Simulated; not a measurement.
# BeBH3 (singlet): one geometry, many settings at distance B1–Be2 = 3.502 Å

Aim: run BeBH3 (singlet) at one geometry under a spread of methods and options, and see what each costs and gives.

Method: the settings change from run to run; program: unnamed code, Gaussian basis.

18 further runs of the same task are left out: 4 for a mislabelled method, 10 that didn't finish, 4 set aside as unsound or not needed.

### Step 1. The system

The geometry derives from a PBE0/def2-TZVP stationary point (not a proven minimum). One bond is set to the value named and the two fragments are kept rigid.

5 atoms, charge 0, spin multiplicity 1.

Atoms are counted from 1 here; the program's logs count them from 0.

Bond lengths: B1–H3 1.202 Å, B1–H4 1.202 Å, Be2–H5 1.341 Å. Angles: H3–B1–H4 113.2°.

### Step 2. CASCI(2,6)/STO-3G

in.yaml

```yaml
crystal:
  periodic: [false, false, false]
  atoms:
    - {symbol: B, position_ang: [0.000000, 0.000000, 1.536662]}
    - {symbol: Be, position_ang: [0.000000, 0.000000, -1.965338]}
    - {symbol: H, position_ang: [0.000000, 1.003181, 2.198518]}
    - {symbol: H, position_ang: [0.000000, -1.003180, 2.198518]}
    - {symbol: H, position_ang: [0.000000, 0.000000, -3.306567]}
basis:
  gaussian: {orbitals: STO-3G}
correlation: {active_space: {window: {electrons: 2, orbitals: 6}, fixed_orbitals: true}}
scf: {lower_state_search: off}
```

Run with:

```console
$ dft run in.yaml --threads 1 --pin off --events-out ev --progress --plain --max-ram 2393MiB
```

Standard output:

```text
Functional definition: HF
  name "HF"
  cite "Fock, Z. Phys. 61, 126 (1930) doi:10.1007/BF01340294"
  parent pbe
  exchange = exact_x
  correlation = 0
these checks for a lower state are left out or cut short: stability, starts, cluster_reference, orbital_swaps, neighbouring_geometries, increment
157 factors; integrals over basis functions are off by at most 1.8e-3 eV
mean field evaluation 1: about -1091.9230 eV, gradient 1.8e1 eV
mean field evaluation 2: about -1092.0586 eV, gradient 1.8e1 eV
mean field evaluation 4: about -1095.2976 eV, gradient 2.5e0 eV
mean field evaluation 8: about -1095.3469 eV, gradient 4.9e-2 eV
mean field -1095.34692726 eV, -40.2532571240 hartree, gradient 9.0e-6 eV, S^2 0.000000; 0 other end points of the search recorded, 0 dependent functions left out
reference -1095.34692726 eV, -40.2532571240 hartree; 6, 6 occupied and 7, 7 virtual orbitals, 157 factors
state -1098.01893626 eV, -40.3514516435 hartree
Total energy: -1098.01893626 eV, -40.3514516435 hartree
Checks for a lower state left out: stability, starts, cluster_reference, orbital_swaps, neighbouring_geometries, increment
```

It took 0.06 s on 1 thread of Arm Neoverse V1, shared host.

From the report: 14 determinants; active occupations 1.49, 0.51, 0.00, 0.00, 0.00, 0.00.

### Step 3. NEVPT2(6,5)/cc-pVDZ

in.yaml, as its differences from that of step 2:

```diff
@@ -9,4 +9,4 @@
 basis:
-  gaussian: {orbitals: STO-3G}
-correlation: {active_space: {window: {electrons: 2, orbitals: 6}, fixed_orbitals: true}}
-scf: {lower_state_search: off}
+  gaussian: {orbitals: cc-pVDZ}
+correlation: {method: sc_nevpt2, electrons: outside_noble_gas, active_space: {window: {electrons: 6, orbitals: 5}}}
+accuracy: high
```

Launched as before.

Standard output:

```text
Functional definition: HF
  name "HF"
  cite "Fock, Z. Phys. 61, 126 (1930) doi:10.1007/BF01340294"
  parent pbe
  exchange = exact_x
  correlation = 0
883 factors; integrals over basis functions are off by at most 6.4e-9 eV
mean field evaluation 1: about -1110.4622 eV, gradient 1.3e1 eV
mean field evaluation 2: about -1110.4789 eV, gradient 1.3e1 eV
mean field evaluation 4: about -1112.0288 eV, gradient 1.8e0 eV
mean field evaluation 8: about -1112.0585 eV, gradient 5.8e-4 eV
mean field -1112.05851703 eV, -40.8673967205 hartree, gradient 5.8e-8 eV, S^2 0.000000; 0 other end points of the search recorded, 0 dependent functions left out; unrestricted orbitals would lower it
reference -1112.05851703 eV, -40.8673967205 hartree; 6, 6 occupied and 37, 37 virtual orbitals, 883 factors
state -1113.78756780 eV, -40.9309381644 hartree
state -1113.78756780 eV, -40.9309381644 hartree; corrected -1116.02558706 eV, -41.0131838550 hartree
Total energy: -1116.02558706 eV, -41.0131838550 hartree
```

Run time: 1.1 s. Hardware: 1 thread of Arm Neoverse V1, shared host.

From the report: 100 determinants; active occupations 2.00, 1.98, 1.68, 0.32, 0.02.

### Step 4. CASSCF(4,6)/cc-pVDZ

in.yaml, as its differences from that of step 3:

```diff
@@ -10,3 +10,2 @@
   gaussian: {orbitals: cc-pVDZ}
-correlation: {method: sc_nevpt2, electrons: outside_noble_gas, active_space: {window: {electrons: 6, orbitals: 5}}}
-accuracy: high
+correlation: {active_space: {window: {electrons: 4, orbitals: 6}}}
```

The command is unchanged.

Standard output (excerpt; [...] marks lines left out):

```text
Functional definition: HF
  name "HF"
  cite "Fock, Z. Phys. 61, 126 (1930) doi:10.1007/BF01340294"
  parent pbe
[...]
393 factors; integrals over basis functions are off by at most 1.1e-3 eV
[...]
mean field -1112.05849582 eV, -40.8673959412 hartree, gradient 7.1e-6 eV, S^2 0.000000; 0 other end points of the search recorded, 0 dependent functions left out
reference -1112.05849582 eV, -40.8673959412 hartree; 6, 6 occupied and 37, 37 virtual orbitals, 393 factors
state -1114.15466002 eV, -40.9444285547 hartree
[...]
Total energy: -1114.15466002 eV, -40.9444285547 hartree
```

Wall time 1.1 s (1 thread of Arm Neoverse V1, shared host).

From the report: 225 determinants; active occupations 1.97, 1.69, 0.31, 0.02, 0.01, 0.01.

### Step 5. NEVPT4(SD)(4,4)/STO-3G

in.yaml, as its differences from that of step 4:

```diff
@@ -9,3 +9,3 @@
 basis:
-  gaussian: {orbitals: cc-pVDZ}
-correlation: {active_space: {window: {electrons: 4, orbitals: 6}}}
+  gaussian: {orbitals: STO-3G}
+correlation: {method: fic_nevpt4_sd, electrons: outside_noble_gas, active_space: {window: {electrons: 4, orbitals: 4}, states: [{multiplicity: 1, weights: [1, 1, 0.5, 0.5]}]}}
```

Same command.

Standard output (excerpt; [...] marks lines left out):

```text
Functional definition: HF
  name "HF"
  cite "Fock, Z. Phys. 61, 126 (1930) doi:10.1007/BF01340294"
  parent pbe
[...]
191 factors; integrals over basis functions are off by at most 1.3e-7 eV
[...]
mean field -1095.34688339 eV, -40.2532555118 hartree, gradient 7.0e-7 eV, S^2 0.000000; 0 other end points of the search recorded, 0 dependent functions left out; unrestricted orbitals would lower it
reference -1095.34688339 eV, -40.2532555118 hartree; 6, 6 occupied and 7, 7 virtual orbitals, 191 factors
state -1098.05940793 eV, -40.3529389502 hartree
state -1094.73520273 eV, -40.2307766622 hartree
state -1089.84253612 eV, -40.0509744807 hartree
state -1089.09781706 eV, -40.0236065600 hartree
state -1098.05940793 eV, -40.3529389502 hartree; corrected -1099.69293540 eV, -40.4129699771 hartree
state -1094.73520273 eV, -40.2307766622 hartree; corrected -1096.29140076 eV, -40.2879658851 hartree
state -1089.84253612 eV, -40.0509744807 hartree; corrected -1092.06945487 eV, -40.1328122354 hartree
state -1089.09781706 eV, -40.0236065600 hartree; corrected -1091.30695517 eV, -40.1047908882 hartree
Total energy: -1095.89084706 eV, -40.2732458080 hartree
```

It took 0.45 s on 1 thread of Arm Neoverse V1, shared host.

From the report: 18 determinants; active occupations (of the averaged states) 1.81, 1.10, 0.69, 0.40.

### Step 6. NEVPT2(4,3)/cc-pVDZ

in.yaml, as its differences from that of step 5:

```diff
@@ -9,3 +9,3 @@
 basis:
-  gaussian: {orbitals: STO-3G}
-correlation: {method: fic_nevpt4_sd, electrons: outside_noble_gas, active_space: {window: {electrons: 4, orbitals: 4}, states: [{multiplicity: 1, weights: [1, 1, 0.5, 0.5]}]}}
+  gaussian: {orbitals: cc-pVDZ}
+correlation: {method: sc_nevpt2, electrons: valence, active_space: {window: {electrons: 4, orbitals: 3}}}
```

The command is unchanged.

Standard output:

```text
Functional definition: HF
  name "HF"
  cite "Fock, Z. Phys. 61, 126 (1930) doi:10.1007/BF01340294"
  parent pbe
  exchange = exact_x
  correlation = 0
393 factors; integrals over basis functions are off by at most 1.1e-3 eV
mean field evaluation 1: about -1110.4608 eV, gradient 1.3e1 eV
mean field evaluation 2: about -1110.4780 eV, gradient 1.3e1 eV
mean field evaluation 4: about -1112.0298 eV, gradient 1.8e0 eV
mean field evaluation 8: about -1112.0585 eV, gradient 5.5e-4 eV
mean field -1112.05849582 eV, -40.8673959412 hartree, gradient 7.1e-6 eV, S^2 0.000000; 0 other end points of the search recorded, 0 dependent functions left out; unrestricted orbitals would lower it
reference -1112.05849582 eV, -40.8673959412 hartree; 6, 6 occupied and 37, 37 virtual orbitals, 393 factors
state -1113.42914227 eV, -40.9177662691 hartree
state -1113.42914227 eV, -40.9177662691 hartree; corrected -1116.06914355 eV, -41.0147845266 hartree
Total energy: -1116.06914355 eV, -41.0147845266 hartree
```

It took 0.33 s on 1 thread of Arm Neoverse V1, shared host.

From the report: 9 determinants; active occupations 2.00, 1.68, 0.32.

### Step 7. HF/cc-pVDZ

in.yaml, as its differences from that of step 6:

```diff
@@ -10,2 +10,4 @@
   gaussian: {orbitals: cc-pVDZ}
-correlation: {method: sc_nevpt2, electrons: valence, active_space: {window: {electrons: 4, orbitals: 3}}}
+magnetization: {spin_polarized: false}
+hamiltonian: {xc: hf}
+output: {orbitals: {seedname: orbitals}}
```

Same command.

Standard output:

```text
Functional definition: HF
  name "HF"
  cite "Fock, Z. Phys. 61, 126 (1930) doi:10.1007/BF01340294"
  parent pbe
  exchange = exact_x
  correlation = 0
575 factors; their error is unknown
mean field evaluation 1: about -1110.5105 eV, gradient 1.3e1 eV
mean field evaluation 2: about -1111.8476 eV, gradient 5.3e0 eV
mean field evaluation 4: about -1112.0656 eV, gradient 2.6e-1 eV
mean field evaluation 8: about -1112.0584 eV, gradient 1.2e-1 eV
mean field -1112.05851262 eV, -40.8673965586 hartree, gradient 5.6e-5 eV, S^2 0.000000; 0 other end points of the search recorded, 0 dependent functions left out
reference -1112.05851262 eV, -40.8673965586 hartree; 6, 6 occupied and 37, 37 virtual orbitals, 575 factors
Total energy: -1112.05851262 eV, -40.8673965586 hartree
```

It took 0.12 s on 1 thread of Arm Neoverse V1, shared host.

### Step 8. BCCD on RHF/def2-SVPD

in.yaml, as its differences from that of step 7:

```diff
@@ -9,5 +9,4 @@
 basis:
-  gaussian: {orbitals: cc-pVDZ}
+  gaussian: {orbitals: def2-SVPD}
 magnetization: {spin_polarized: false}
-hamiltonian: {xc: hf}
-output: {orbitals: {seedname: orbitals}}
+correlation: {method: bccd, electrons: outside_noble_gas}
```

Launched as before.

Standard output (excerpt; [...] marks lines left out):

```text
Functional definition: HF
  name "HF"
  cite "Fock, Z. Phys. 61, 126 (1930) doi:10.1007/BF01340294"
  parent pbe
[...]
592 factors; integrals over basis functions are off by at most 1.2e-3 eV
[...]
mean field -1111.14136103 eV, -40.8336918590 hartree, gradient 2.1e-6 eV, S^2 0.000000; 3 other end points of the search recorded, 0 dependent functions left out; unrestricted orbitals would lower it
determinant -1111.14136103 eV, -40.8336918590 hartree, with singles and doubles -1115.87900920 eV, -41.0077972182 hartree
determinant -1105.06703831 eV, -40.6104646166 hartree, with singles and doubles -1110.61848727 eV, -40.8144766030 hartree
determinant -1111.14136103 eV, -40.8336918590 hartree, with singles and doubles -1115.84477642 eV, -41.0065391865 hartree
determinant -1105.06703831 eV, -40.6104646166 hartree, with singles and doubles -1110.58493101 eV, -40.8132434332 hartree
2 core orbitals not correlated: weight in the atoms' cores, before any rotation towards them, 1.000 or more for the frozen orbitals, at most 0.000 for the correlated occupied ones
reference -1111.14136103 eV, -40.8336918590 hartree; 4, 4 occupied and 50, 50 virtual orbitals, 592 factors
second order -3.53256352 eV of doubles, -0.00000000 eV of singles
cycle   1  -4.70057814 eV  change    2.8e-3 eV  update   7.0e-3
[...]
cycle   9  -4.69903163 eV  change   -2.2e-6 eV  update   1.6e-6
Total energy: -1115.84039265 eV, -41.0063780861 hartree
```

It took 1.4 s on 1 thread of Arm Neoverse V1, shared host.

From the report: correlation -4.6990 eV; largest double amplitude 0.31.

### Step 9. BCCD on UHF/cc-pVDZ

in.yaml, as its differences from that of step 8:

```diff
@@ -9,4 +9,5 @@
 basis:
-  gaussian: {orbitals: def2-SVPD}
-magnetization: {spin_polarized: false}
+  gaussian: {orbitals: cc-pVDZ}
+magnetization: {spin_polarized: true, initial_magnetization: 0}
 correlation: {method: bccd, electrons: outside_noble_gas}
+output: {forces: true}
```

Same command.

Standard output (excerpt; [...] marks lines left out):

```text
Functional definition: HF
  name "HF"
  cite "Fock, Z. Phys. 61, 126 (1930) doi:10.1007/BF01340294"
  parent pbe
[...]
393 factors; integrals over basis functions are off by at most 1.1e-3 eV
[...]
mean field -1113.04458824 eV, -40.9036341690 hartree, gradient 3.6e-6 eV, S^2 0.825278; 9 other end points of the search recorded, 0 dependent functions left out
determinant -1113.04458824 eV, -40.9036341690 hartree, with singles and doubles -1116.70181088 eV, -41.0380346223 hartree
determinant -1111.23993678 eV, -40.8373144513 hartree, with singles and doubles -1114.87927015 eV, -40.9710574856 hartree
determinant -1110.46968249 eV, -40.8090081282 hartree, with singles and doubles -1114.05725616 eV, -40.9408490286 hartree
determinant -1110.42771932 eV, -40.8074660101 hartree, with singles and doubles -1113.96007241 eV, -40.9372775917 hartree
[...]
reference -1113.04458824 eV, -40.9036341690 hartree; 4, 4 occupied and 37, 37 virtual orbitals, 393 factors
second order -2.66328992 eV of doubles, -0.00000000 eV of singles
cycle   1  -3.69495244 eV  change   -2.1e-1 eV  update   4.2e-2
[...]
cycle  25  -3.73269924 eV  change   -5.4e-8 eV  update   3.9e-7
[...]
Total energy: -1116.77728748 eV, -41.0408083361 hartree
Atom 0 at     0.000000     0.000000     1.536662 Å, force    -0.000000     0.000000    -0.611430 eV/Å
Atom 1 at     0.000000     0.000000    -1.965338 Å, force    -0.000000    -0.000000     1.434181 eV/Å
Atom 2 at     0.000000     1.003181     2.198518 Å, force     0.000000     0.530845    -0.364830 eV/Å
Atom 3 at     0.000000    -1.003180     2.198518 Å, force     0.000000    -0.530845    -0.364830 eV/Å
Atom 4 at     0.000000     0.000000    -3.306567 Å, force     0.000000     0.000000    -0.093091 eV/Å
Dipole moment:     0.000000     0.000000    -0.059791 e Å
```

Wall time 4.3 s (1 thread of Arm Neoverse V1, shared host).

From the report: ⟨S²⟩ of the determinant 0.825 (pure singlet: 0.00); correlation -3.7327 eV; largest double amplitude 0.33. The determinant is far from a pure spin state, so its energy mixes those of several spin states (harmless only where they are near-degenerate, as at dissociation).

### Step 10. NEVPT2(2,7)/6-31G*

in.yaml, as its differences from that of step 9:

```diff
@@ -9,5 +9,3 @@
 basis:
-  gaussian: {orbitals: cc-pVDZ}
-magnetization: {spin_polarized: true, initial_magnetization: 0}
-correlation: {method: bccd, electrons: outside_noble_gas}
-output: {forces: true}
+  gaussian: {orbitals: "6-31G*"}
+correlation: {method: sc_nevpt2, electrons: outside_noble_gas, active_space: {window: {electrons: 2, orbitals: 7}}}
```

Launched as before.

Standard output:

```text
Functional definition: HF
  name "HF"
  cite "Fock, Z. Phys. 61, 126 (1930) doi:10.1007/BF01340294"
  parent pbe
  exchange = exact_x
  correlation = 0
374 factors; integrals over basis functions are off by at most 6.4e-4 eV
mean field evaluation 1: about -1110.4581 eV, gradient 1.2e1 eV
mean field evaluation 2: about -1110.4579 eV, gradient 1.2e1 eV
mean field evaluation 4: about -1111.8259 eV, gradient 1.6e0 eV
mean field evaluation 8: about -1111.8416 eV, gradient 3.5e-4 eV
mean field -1111.84157901 eV, -40.8594243955 hartree, gradient 3.6e-6 eV, S^2 0.000000; 0 other end points of the search recorded, 0 dependent functions left out; unrestricted orbitals would lower it
reference -1111.84157901 eV, -40.8594243955 hartree; 6, 6 occupied and 30, 30 virtual orbitals, 374 factors
state -1113.35089390 eV, -40.9148906944 hartree
state -1113.35089390 eV, -40.9148906944 hartree; corrected -1115.39931579 eV, -40.9901688106 hartree
Total energy: -1115.39931579 eV, -40.9901688106 hartree
```

It took 1.8 s on 1 thread of Arm Neoverse V1, shared host.

From the report: 21 determinants; active occupations 1.68, 0.31, 0.00, 0.00, 0.00, 0.00, 0.00.

### Step 11. The runs in one table

Where basis and cores are those of an earlier RCCSDT(Q)/cc-pVDZ run (-1117.0057 eV), and the state is the same kind, the miss against it is given.

```
                                          level         correlated  functions  energy (eV)  from RCCSDT(Q) (meV)    time
                              CASCI(2,6)/STO-3G                            13   -1098.0189                        0.06 s
                            NEVPT2(6,5)/cc-pVDZ  outside noble gas         43   -1116.0256                 980.1   1.1 s
                            CASSCF(4,6)/cc-pVDZ                            43   -1114.1547                2851.0   1.1 s
NEVPT4(SD)(4,4)/STO-3G (mean of several states)  outside noble gas         13   -1095.8908                        0.45 s
                            NEVPT2(4,3)/cc-pVDZ            valence         43   -1116.0691                        0.33 s
                                     HF/cc-pVDZ                            43   -1112.0585                4947.1  0.12 s
                          BCCD on RHF/def2-SVPD  outside noble gas         56   -1115.8404                         1.4 s
                            BCCD on UHF/cc-pVDZ  outside noble gas         43   -1116.7773                 228.4   4.3 s
                             NEVPT2(2,7)/6-31G*  outside noble gas         36   -1115.3993                         1.8 s
```

### Step 12. Results

```
quantity                       value
    runs                           9
quickest   CASCI(2,6)/STO-3G, 0.06 s
 slowest  BCCD on UHF/cc-pVDZ, 4.3 s
```

What this shows: Total energies in different bases, with other cores or another treatment of relativity can't be set against each other. BCCD on UHF/cc-pVDZ took 72 times as long as CASCI(2,6)/STO-3G; the jobs differ in more than the method. Among the correlated runs with a miss given, it spans +228 to +980 meV. Hartree-Fock, CASSCF and CASCI lack dynamic correlation by design.
